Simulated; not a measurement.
# Te2Pd3: further runs on a relaxed guess, part 2 of 3

Aim: for this structure of Te2Pd3, compute bands, density of states and charges, tighten the relaxation and test it by its phonons.

DFT PBE, scalar-relativistic, plane waves, PAW. Earlier steps stand in the parts before.

## 3. Tight relaxation for the response runs, on the response runs' mesh and smearing

The input, input.yaml:

```yaml
crystal:
  lattice:
    - [4.1033957555, 0.0, 0.0]
    - [0.0, 4.1033957555, 0.0]
    - [0.0, 0.0, 6.4124080625]
  atoms:
    - { symbol: Te, position: [0.0, 0.0, 0.71590261] }
    - { symbol: Te, position: [0.5, 0.5, 0.2883144035] }
    - { symbol: Pd, position: [0.5, 0.0, 0.9810748551] }
    - { symbol: Pd, position: [0.0, 0.5, 0.9810748551] }
    - { symbol: Pd, position: [0.0, 0.0, 0.3036331962] }
basis:
  ecutwfc: 420
kpoints:
  mp_grid: { grid: [10, 10, 6] }
hamiltonian:
  xc: pbe
scf:
  occupations: { method: fermi_dirac, width: 0.15 }
output:
  forces: true
  stress: true
  eigenvalues: true
relax:
  adjacent_minimum: "off"
  f_tol: 0.001
  max_steps: 60
  cell: { stress_tol: 0.01 }
```

The run is started by

```bash
$ dft run input.yaml --threads 1 --pin off --max-ram 2560MiB --backend cpu --events-out ev --progress --plain --runs-dir out
```

Standard output:

```text
Warning: RAYON_NUM_THREADS=1 ignored (pool sized by the plan → 1); use --threads N
band count auto-derived: 53 (N_el = 86.0; filled up to band 43; 52 by the electrons, moments and atoms)
Engine: dft, aarch64-unknown-linux-gnu
Pseudopotentials: kind: paw
Pseudopotential: Te, paw, valence charge 16, recommended cutoff 420 eV (normal), Te.paw
Pseudopotential: Pd, paw, valence charge 18, recommended cutoff 420 eV (normal), Pd.paw
Functional definition: PBE
  parameter kappa = 0.804
  parameter beta = 0.06672455060314922
  exchange = pbe_x(kappa = kappa, mu = beta*pi^2/3)
  correlation = pbe_c(beta = beta)
Crystal: 5 atoms, lattice volume = 107.971 Å³
Basis set: ecut = 420 eV, 2133 PW (Γ), exchange–correlation on 60×60×90 points (8 copies of the dense FFT grid, shifted against one another)
Bands: 53, of which v1, the nominal top of the filled ones, is band 43 counted from 1 (42 counted from 0)
Symmetry: 8 space group operations
Space group: P4mm (ITA 99), of the structure as read, at distance tolerance 4.8e-5 Å
k-points: 84 of 600 (time reversal used)
Non-local potential: Te, projectors of the file, l = 0: 2, l = 1: 2, l = 2: 2, l = 3: 2
Non-local potential: Pd, projectors of the file, l = 0: 2, l = 1: 2, l = 2: 2, l = 3: 1
PAW form: soft (Blöchl's): semilocal exchange-correlation on the pseudo side does not see the compensation charge
PAW one-centre angular grid: Te, 590 points (default); XC on 64 Gauss nodes
PAW one-centre angular grid: Pd, 590 points (default); XC on 64 Gauss nodes
Initial density: superposition of atomic densities (neutral atoms: chi_scale 0, normalization atom), corrected by the library's trained network
Initial wavefunctions: pseudopotential atomic-orbital guess
Functional: x = pbe(κ = 0.804, μ = 0.2195149727645171), c = pbe(β = 0.06672455060314922)
SCF iter   1: F=—  HF=-34880.064265 eV  |F-HF|=—  |Δ(HF+E_count)|=         —  Δρ=3.32e-3  dr2=1.37e-2  ethr=1.77e-3  ⟨swp⟩=6.8  Hψ=17389  notcnv=0  defer=105
preconditioner: auto → LDOS  [metal: Δε(μ)=0.004 eV  Ē_g=8.803 eV  σ=0.150 eV  W_gap=0.01  n_scr=36 (ndim 8)  ℏωp=23.2 eV  f_vac=0.059  D(μ)=3.91/eV (n_scr^D=36)  β→1.0]
SCF iter   2: F=—  HF=-34880.065590 eV  |F-HF|=—  |Δ(HF+E_count)|=   1.32e-3  Δρ=9.32e-4  dr2=1.03e-3  ethr=1.60e-5  ⟨swp⟩=2.1  Hψ=6876  notcnv=0  defer=107
SCF iter   3: F=—  HF=-34880.065517 eV  |F-HF|=—  |Δ(HF+E_count)|=   7.22e-5  Δρ=5.70e-4  dr2=3.34e-4  ethr=1.20e-6  ⟨swp⟩=2.0  Hψ=7197  notcnv=0  defer=107
SCF iter   4: F=—  HF=-34880.065413 eV  |F-HF|=—  |Δ(HF+E_count)|=   1.04e-4  Δρ=1.15e-4  dr2=3.33e-5  ethr=3.89e-7  ⟨swp⟩=2.0  Hψ=6953  notcnv=0  defer=107
SCF iter   5: F=—  HF=-34880.065413 eV  |F-HF|=—  |Δ(HF+E_count)|=   1.65e-7  Δρ=4.29e-5  dr2=2.22e-6  ethr=3.87e-8  ⟨swp⟩=2.0  Hψ=6958  notcnv=0  defer=107
SCF iter   6: F=—  HF=-34880.065413 eV  |F-HF|=—  |Δ(HF+E_count)|=   6.43e-8  Δρ=1.13e-5  dr2=2.56e-7  ethr=2.58e-9  ⟨swp⟩=2.0  Hψ=5989  notcnv=0  defer=107
SCF iter   7: F=-34880.065413 eV  HF=-34880.065413 eV  |F-HF|=8.97e-9  |Δ(HF+E_count)|=   1.20e-8  Δρ=4.14e-6  dr2=2.14e-8  ethr=1.16e-10  ⟨swp⟩=10.6  Hψ=18861  notcnv=0
SCF 1 converged in 7 iterations: F = -34880.065413 eV  dr2 = 2.14e-8
relax step   1: F+E_penalty+E_count = -34880.06541311 eV  Δ(F+E_penalty+E_count) = +0.000e0 eV  max|allowed force component| = 2.398e-2 eV/Å  Δτ_max = 0.0000 Å  P = +0.202 GPa  Ω = 107.971 Å³  (7 SCF iters, dr2 threshold 1.00e-7 eV, accepted)
Crystal: 5 atoms, lattice volume = 108.628 Å³
Initial density: handed on by an earlier stage of this run
Initial wavefunctions: those handed on with the density
iter 1 solved again at ethr=9.45e-7 eV; its pass at ethr=3.10e-3 eV (dr2=8.13e-4 eV) is discarded
SCF iter   1: F=—  HF=-34880.065758 eV  |F-HF|=—  |Δ(HF+E_count)|=         —  Δρ=8.98e-4  dr2=9.94e-4  ethr=9.45e-7  ⟨swp⟩=2.7  Hψ=19262  notcnv=0
preconditioner: auto → LDOS  [metal: Δε(μ)=0.016 eV  Ē_g=8.776 eV  σ=0.150 eV  W_gap=0.03  n_scr=36 (ndim 8)  ℏωp=23.1 eV  f_vac=0.061  D(μ)=3.92/eV (n_scr^D=36)  β→1.0]
SCF iter   2: F=—  HF=-34880.065614 eV  |F-HF|=—  |Δ(HF+E_count)|=   1.45e-4  Δρ=3.26e-4  dr2=1.06e-4  ethr=9.45e-7  ⟨swp⟩=2.0  Hψ=5925  notcnv=0
SCF iter   3: F=—  HF=-34880.065595 eV  |F-HF|=—  |Δ(HF+E_count)|=   1.81e-5  Δρ=2.10e-4  dr2=5.43e-5  ethr=1.24e-7  ⟨swp⟩=2.0  Hψ=7948  notcnv=0
SCF iter   4: F=—  HF=-34880.065584 eV  |F-HF|=—  |Δ(HF+E_count)|=   1.12e-5  Δρ=7.92e-5  dr2=8.37e-6  ethr=6.31e-8  ⟨swp⟩=2.0  Hψ=5516  notcnv=0
SCF iter   5: F=—  HF=-34880.065583 eV  |F-HF|=—  |Δ(HF+E_count)|=   1.59e-6  Δρ=1.99e-5  dr2=6.35e-7  ethr=9.74e-9  ⟨swp⟩=2.0  Hψ=5712  notcnv=0
SCF iter   6: F=-34880.065583 eV  HF=-34880.065583 eV  |F-HF|=1.64e-8  |Δ(HF+E_count)|=   1.26e-7  Δρ=3.35e-6  dr2=2.35e-8  ethr=1.78e-10  ⟨swp⟩=6.2  Hψ=17724  notcnv=0
SCF 2 converged in 6 iterations: F = -34880.065583 eV  dr2 = 2.35e-8
relax step   2: F+E_penalty+E_count = -34880.06558260 eV  Δ(F+E_penalty+E_count) = -1.695e-4 eV  max|allowed force component| = 1.349e-2 eV/Å  Δτ_max = 0.0108 Å  P = -0.205 GPa  Ω = 108.628 Å³  energy of the carried Pulay correction = -1.920e-4 eV  (6 SCF iters, dr2 threshold 1.53e-7 eV, accepted)
Crystal: 5 atoms, lattice volume = 108.393 Å³
iter 1 solved again at ethr=1.20e-7 eV; its pass at ethr=3.10e-3 eV (dr2=1.03e-4 eV) is discarded
SCF iter   1: F=—  HF=-34880.065824 eV  |F-HF|=—  |Δ(HF+E_count)|=         —  Δρ=2.42e-4  dr2=1.32e-4  ethr=1.20e-7  ⟨swp⟩=2.0  Hψ=17885  notcnv=0
preconditioner: auto → LDOS  [metal: Δε(μ)=0.016 eV  Ē_g=8.783 eV  σ=0.150 eV  W_gap=0.03  n_scr=36 (ndim 8)  ℏωp=23.1 eV  f_vac=0.060  D(μ)=3.92/eV (n_scr^D=36)  β→1.0]
SCF iter   2: F=—  HF=-34880.065820 eV  |F-HF|=—  |Δ(HF+E_count)|=   3.82e-6  Δρ=9.41e-5  dr2=1.10e-5  ethr=1.20e-7  ⟨swp⟩=2.0  Hψ=5692  notcnv=0
SCF iter   3: F=—  HF=-34880.065818 eV  |F-HF|=—  |Δ(HF+E_count)|=   1.80e-6  Δρ=6.81e-5  dr2=6.52e-6  ethr=1.28e-8  ⟨swp⟩=2.0  Hψ=7948  notcnv=0
SCF iter   4: F=-34880.065817 eV  HF=-34880.065817 eV  |F-HF|=1.26e-7  |Δ(HF+E_count)|=   1.37e-6  Δρ=8.79e-6  dr2=1.51e-7  ethr=1.88e-10  ⟨swp⟩=5.1  Hψ=21435  notcnv=0
SCF 3 converged in 4 iterations: F = -34880.065817 eV  dr2 = 1.51e-7
relax step   3: F+E_penalty+E_count = -34880.06581661 eV  Δ(F+E_penalty+E_count) = -2.340e-4 eV  max|allowed force component| = 6.883e-3 eV/Å  Δτ_max = 0.0009 Å  P = -0.008 GPa  Ω = 108.393 Å³  energy of the carried Pulay correction = -1.236e-4 eV  (4 SCF iters, dr2 threshold 1.62e-7 eV, accepted)
Crystal: 5 atoms, lattice volume = 108.373 Å³
iter 1 solved again at ethr=7.02e-9 eV; its pass at ethr=3.10e-3 eV (dr2=6.04e-6 eV) is discarded
SCF iter   1: F=—  HF=-34880.065819 eV  |F-HF|=—  |Δ(HF+E_count)|=         —  Δρ=5.94e-5  dr2=5.58e-6  ethr=7.02e-9  ⟨swp⟩=3.0  Hψ=18311  notcnv=0
preconditioner: auto → LDOS  [metal: Δε(μ)=0.016 eV  Ē_g=8.785 eV  σ=0.150 eV  W_gap=0.03  n_scr=36 (ndim 8)  ℏωp=23.1 eV  f_vac=0.060  D(μ)=3.92/eV (n_scr^D=36)  β→1.0]
SCF iter   2: F=—  HF=-34880.065833 eV  |F-HF|=—  |Δ(HF+E_count)|=   1.41e-5  Δρ=3.65e-5  dr2=2.09e-6  ethr=6.48e-9  ⟨swp⟩=2.0  Hψ=7350  notcnv=0
SCF iter   3: F=—  HF=-34880.065832 eV  |F-HF|=—  |Δ(HF+E_count)|=   5.78e-7  Δρ=1.12e-5  dr2=3.63e-7  ethr=2.43e-9  ⟨swp⟩=2.0  Hψ=7349  notcnv=0
SCF iter   4: F=—  HF=-34880.065832 eV  |F-HF|=—  |Δ(HF+E_count)|=   6.77e-8  Δρ=5.08e-6  dr2=4.77e-8  ethr=4.22e-10  ⟨swp⟩=2.0  Hψ=5924  notcnv=0
SCF iter   5: F=-34880.065832 eV  HF=-34880.065832 eV  |F-HF|=2.76e-9  |Δ(HF+E_count)|=   7.60e-9  Δρ=1.01e-6  dr2=3.28e-9  ethr=4.54e-12  ⟨swp⟩=4.9  Hψ=19739  notcnv=0
SCF 4 converged in 5 iterations: F = -34880.065832 eV  dr2 = 3.28e-9
relax step   4: F+E_penalty+E_count = -34880.06583203 eV  Δ(F+E_penalty+E_count) = -1.543e-5 eV  max|allowed force component| = 7.242e-4 eV/Å  Δτ_max = 0.0006 Å  P = +0.001 GPa  Ω = 108.373 Å³  energy of the carried Pulay correction = -1.176e-4 eV  (5 SCF iters, dr2 threshold 3.91e-9 eV, accepted)
Initial wavefunctions: pseudopotential atomic-orbital guess (no wavefunctions were taken with the density)
iter 1 solved again at ethr=3.60e-8 eV; its pass at ethr=3.10e-3 eV (dr2=3.09e-5 eV) is discarded
SCF iter   1: F=—  HF=-34880.065782 eV  |F-HF|=—  |Δ(HF+E_count)|=         —  Δρ=1.16e-4  dr2=3.12e-7  ethr=3.60e-8  ⟨swp⟩=4.4  Hψ=31538  notcnv=0
preconditioner: auto → LDOS  [metal: Δε(μ)=0.016 eV  Ē_g=8.786 eV  σ=0.150 eV  W_gap=0.03  n_scr=36 (ndim 8)  ℏωp=23.1 eV  f_vac=0.060  D(μ)=3.92/eV (n_scr^D=36)  β→1.0]
SCF iter   2: F=—  HF=-34880.065951 eV  |F-HF|=—  |Δ(HF+E_count)|=   1.68e-4  Δρ=2.23e-6  dr2=3.06e-9  ethr=3.63e-10  ⟨swp⟩=2.0  Hψ=6365  notcnv=0
SCF iter   3: F=—  HF=-34880.065951 eV  |F-HF|=—  |Δ(HF+E_count)|=  9.46e-11  Δρ=1.59e-6  dr2=2.27e-9  ethr=3.56e-12  ⟨swp⟩=2.0  Hψ=8189  notcnv=0
SCF iter   4: F=—  HF=-34880.065951 eV  |F-HF|=—  |Δ(HF+E_count)|=  7.42e-10  Δρ=3.60e-7  dr2=1.33e-10  ethr=2.64e-12  ⟨swp⟩=2.3  Hψ=6884  notcnv=0
SCF iter   5: F=—  HF=-34880.065951 eV  |F-HF|=—  |Δ(HF+E_count)|=  7.28e-12  Δρ=1.81e-7  dr2=4.08e-11  ethr=1.00e-12  ⟨swp⟩=1.0  Hψ=4452  notcnv=0
SCF iter   6: F=-34880.065951 eV  HF=-34880.065951 eV  |F-HF|=7.28e-12  |Δ(HF+E_count)|=  1.46e-11  Δρ=3.15e-8  dr2=1.57e-12  ethr=1.00e-12  ⟨swp⟩=6.4  Hψ=21844  notcnv=0
SCF 5 converged in 6 iterations: F = -34880.065951 eV  dr2 = 1.57e-12
relax step   5: F+E_penalty+E_count = -34880.06595065 eV  Δ(F+E_penalty+E_count) = -1.186e-4 eV  max|allowed force component| = 7.235e-4 eV/Å  Δτ_max = 0.0000 Å  P = -0.000 GPa  Ω = 108.373 Å³  stress off target by 8.35e-3 GPa  SCF on the basis re-selected at this cell (its energy is not comparable with the rows above)  (6 SCF iters)
basis re-selected at this cell: Δ(F+E_penalty+E_count) = -1.186e-4 eV, ΔP = -0.001 GPa vs the last step (what re-selecting the basis moved, of the pressure what is left beyond the Pulay correction that the steps carried, after the strain that the cell walked since its last selection, with what the two solves' SCF thresholds leave and, on support functions, any second-order correction that the steps lacked; it is no measure of the basis error at this ecutwfc). This SCF's stress stands 8.35e-3 GPa from its target on what of the cell is left free (relax.cell.stress_tol is 1.00e-2 GPa) and its largest allowed force component is 7.24e-4 eV/Å (relax.f_tol is 1.00e-3 eV/Å): within both
SCF converged after 6 iterations
Free energy (F): -34880.065951 eV
Harris-Foulkes:  -34880.065951 eV  (|F-HF|=7.28e-12)
Internal energy: -34879.780087 eV  (E = F + TS)
E sigma→0 (E₀):  -34879.923019 eV
Entropy (-TS):   -0.285863 eV (-57.173 meV/atom)
Fermi energy:    13.890000 eV
--- Per-component energies (eV) ---
  E_band       = -1124.874759
  E_kinetic    = 1904.930544
  E_local      = -10255.847756  (includes V_loc(G=0)·N_el)
  E_nonlocal   = 33.885682
  E_hartree    = 4894.217653
  E_xc         = -754.243226
  E_vxc        = -842.812415  (∫ρ·V_xc dr)
  E_paw        = -20579.061420  (= ΣΔE_a)
  E_vpaw       = -1753.466451  (= ΣTr[D̂ρ^β])
  E_aug_tail   = 0.000237  (compensation charges beyond the density's cutoff)
  E_ewald      = -10123.661802
  E_smearing   = -0.285863  (= −TS)
  E_closure    = -0.000000  (closes the sum)
  Σ components = -34880.065951   (vs F -34880.065951, Δ=0.00e0)
--- Forces (eV/Å), atoms counted from 1 ---
  atom   1  Te    -0.00000000     0.00000000    -0.00072352
  atom   2  Te     0.00000000    -0.00000000    -0.00062876
  atom   3  Pd    -0.00000000     0.00000000     0.00055192
  atom   4  Pd     0.00000000    -0.00000000     0.00055192
  atom   5  Pd    -0.00000000     0.00000000     0.00024835
  max |Σ_I F_I| component: 8.84e-8 eV/Å
--- Stress (GPa, compression-positive) ---
        0.004020       0.000000      -0.000000
        0.000000       0.004020      -0.000000
       -0.000000      -0.000000      -0.008355
  P = ⅓ Tr σ = -0.0001 GPa (-0.001 kbar)
--- Band table (eV; the first three rows and the last of 84) ---
  k-point 0: bands = ["-70.5300", "-70.5126", "-70.3174", "-36.3477", "-36.3413", "-36.3413", "-36.3181", "-36.1592", "-36.1592", "-36.1162", "-36.0507", "-36.0507", "-23.6371", "-23.6336", "-23.6041", "-23.6041", "-23.5939", "-23.5498", "-23.5490", "-23.5490", "-23.5449", "-23.5373", "1.1369", "2.2001", "7.8549", "9.1061", "9.1061", "9.1853", "9.6135", "10.2525", "10.4632", "10.7296", "10.7296", "11.3304", "11.3590", "11.6322", "11.6322", "12.1406", "12.4215", "12.4570", "12.4570", "13.2377", "13.7668", "14.9905", "14.9905", "15.1680", "18.3144", "18.8800", "19.9060", "19.9060", "20.3388", "22.5179", "22.6279"]
  k-point 1: bands = ["-70.5300", "-70.5126", "-70.3174", "-36.3477", "-36.3413", "-36.3413", "-36.3181", "-36.1592", "-36.1592", "-36.1162", "-36.0507", "-36.0507", "-23.6371", "-23.6336", "-23.6041", "-23.6041", "-23.5939", "-23.5497", "-23.5490", "-23.5490", "-23.5449", "-23.5373", "1.1980", "2.1239", "7.8096", "9.0794", "9.1149", "9.1149", "9.6140", "10.2672", "10.7223", "10.7473", "10.7473", "11.3294", "11.3657", "11.4905", "11.4905", "12.1199", "12.4185", "12.6136", "12.6136", "13.2377", "13.5611", "14.9372", "14.9372", "15.5658", "18.2523", "18.8585", "19.9937", "19.9937", "20.2142", "21.3898", "22.9165"]
  k-point 2: bands = ["-70.5300", "-70.5126", "-70.3174", "-36.3477", "-36.3413", "-36.3413", "-36.3181", "-36.1592", "-36.1592", "-36.1163", "-36.0506", "-36.0506", "-23.6370", "-23.6336", "-23.6041", "-23.6041", "-23.5939", "-23.5497", "-23.5490", "-23.5490", "-23.5449", "-23.5373", "1.3659", "1.9257", "7.7355", "8.9198", "9.1327", "9.1327", "9.6151", "10.2977", "10.8080", "10.8080", "11.0189", "11.2457", "11.2457", "11.3273", "11.6296", "12.0764", "12.4135", "12.8783", "12.8783", "13.1787", "13.2377", "14.8122", "14.8122", "16.3450", "18.1886", "18.8134", "19.8958", "20.0382", "20.2269", "20.2269", "23.1814"]
  k-point 83: bands = ["-70.5212", "-70.5212", "-70.3175", "-36.3958", "-36.3333", "-36.3333", "-36.2539", "-36.2448", "-36.1150", "-36.1136", "-36.0508", "-36.0508", "-23.6345", "-23.6329", "-23.6046", "-23.6046", "-23.5922", "-23.5500", "-23.5500", "-23.5478", "-23.5415", "-23.5382", "2.3254", "2.3719", "8.4499", "8.4499", "9.2101", "9.4676", "9.4676", "9.9782", "10.2466", "10.3677", "10.3677", "11.1869", "11.4947", "11.4947", "11.6706", "11.6706", "11.7267", "11.9636", "12.1636", "12.2056", "12.2691", "13.7101", "13.7101", "18.3631", "18.9257", "18.9541", "19.5874", "19.5874", "20.0917", "20.5778", "20.5778"]
--- Relaxed structure (4 steps of the walk, 4 accepted, 1 SCFs on fresh bases) ---
  F+E_penalty+E_count = -34880.06595065 eV   max|allowed force component| = 7.235e-4 eV/Å   (the final SCF, on the basis selected at the relaxed cell)
  cell:  # Å, volume = 108.3727 Å³
    - [4.1122258675157655, -8.298212928367632e-35, -1.6596425856735264e-34]
    - [-8.298212928367632e-35, 4.1122258675157655, 0.0]
    - [-2.5935362152131728e-34, 0.0, 6.408644108898917]
  atoms:
    - { symbol: Te, position: [6.751310425435552e-34, 1.0295115178936058e-84, 0.7162787217408982] }
    - { symbol: Te, position: [0.5, 0.5, 0.2868191655633208] }
    - { symbol: Pd, position: [0.5, 1.2493703071498526e-69, 0.9816760832189896] }
    - { symbol: Pd, position: [-1.190976334011225e-34, 0.5, 0.9816760832189896] }
    - { symbol: Pd, position: [-1.6969946040036786e-34, 3.217223493417518e-85, 0.30354986615780166] }
```

Run time: 4.7 min. Hardware: 1 thread of Arm Neoverse V1, shared host; peak memory 0.58 GiB.

The steps of the relaxation:

```csv
step,E - E(step 1) (eV/cell),largest force component (eV/Å),pressure (GPa),volume (Å³)
1,0.0000,0.0240,0.20,107.97
2,-0.0002,0.0135,-0.20,108.63
3,-0.0004,0.0069,-0.01,108.39
4,-0.0004,0.0007,0.00,108.37
5,-0.0005,0.0007,0.00,108.37
```

Step 1 is the start. Step 5 repeats the geometry before it on a plane-wave basis chosen anew for that cell, so its energy need not be comparable with the rows above.

|  | before | after | change |
| --- | --- | --- | --- |
| a (Å) | 4.103 | 4.112 | +0.2 % |
| b (Å) | 4.103 | 4.112 | +0.2 % |
| c (Å) | 6.412 | 6.409 | -0.1 % |
| volume (Å³/atom) | 21.59 | 21.67 | +0.4 % |
| shortest distance (Å) | 2.644 | 2.645 | +0.1 % |
| space group (0.01 Å) | P4mm | P4mm | same |

The run keeps the 8 symmetry operations of the start, so it could not have lowered the symmetry.

## 4. The same system, input altered

The input, input.yaml:

```yaml
crystal:
  lattice:
    - [4.1122258675, 0.0, 0.0]
    - [0.0, 4.1122258675, 0.0]
    - [0.0, 0.0, 6.4086441089]
  atoms:
    - { symbol: Te, position: [0.0, 0.0, 0.7162787217] }
    - { symbol: Te, position: [0.5, 0.5, 0.2868191656] }
    - { symbol: Pd, position: [0.5, 0.0, 0.9816760832] }
    - { symbol: Pd, position: [0.0, 0.5, 0.9816760832] }
    - { symbol: Pd, position: [0.0, 0.0, 0.3035498662] }
basis:
  ecutwfc: 420
kpoints:
  mp_grid: { grid: [10, 10, 6] }
hamiltonian:
  xc: pbe
scf:
  occupations: { method: fermi_dirac, width: 0.15 }
  conv_thr: 400
  max_iter: 75
output:
  forces: true
  eigenvalues: true
  stress: true
```

The run is started by

```bash
$ dft run input.yaml --threads 1 --pin off --max-ram 2560MiB --backend cpu --events-out ev --progress --plain --runs-dir out
```

Standard output:

```text
Error: YAML parse error: error: line 20 column 3: unknown field `conv_thr`, expected one of max_iter, algorithm, n_extra_bands, self_checks, convergence, lower_state_search, omitted_lower_state_checks, lower_solution_reach, mixing, occupations, eigensolver, initial_density, exx
  --> <input>:20:3
   |
18 | scf:
19 |   occupations: { method: fermi_dirac, width: 0.15 }
20 |   conv_thr: 400
   |   ^ unknown field `conv_thr`, expected one of max_iter, algorithm, n_extra_bands, self_checks, convergence, lower_state_search, omitted_lower_state_checks, lower_solution_reach, mixing, occupations, eigensolver, initial_density, exx
21 |   max_iter: 75
22 | output:
   |
```

Wall time 0.02 s (1 thread of Arm Neoverse V1, shared host); peak memory 0.022 GiB.

## 5. What went wrong

Nothing was computed: the input was turned down at the start. It says: «line 20 column 3: unknown field `conv_thr`, expected one of max_iter, algorithm, n_extra_bands, self_checks, convergence, ...»

The suspect setting: scf.conv_thr is 400. The input holds a keyword that this program doesn't have at that place; such names come from other codes or other sections.

Remedy: delete scf.conv_thr.

(Part 2 of 3 ends here.)
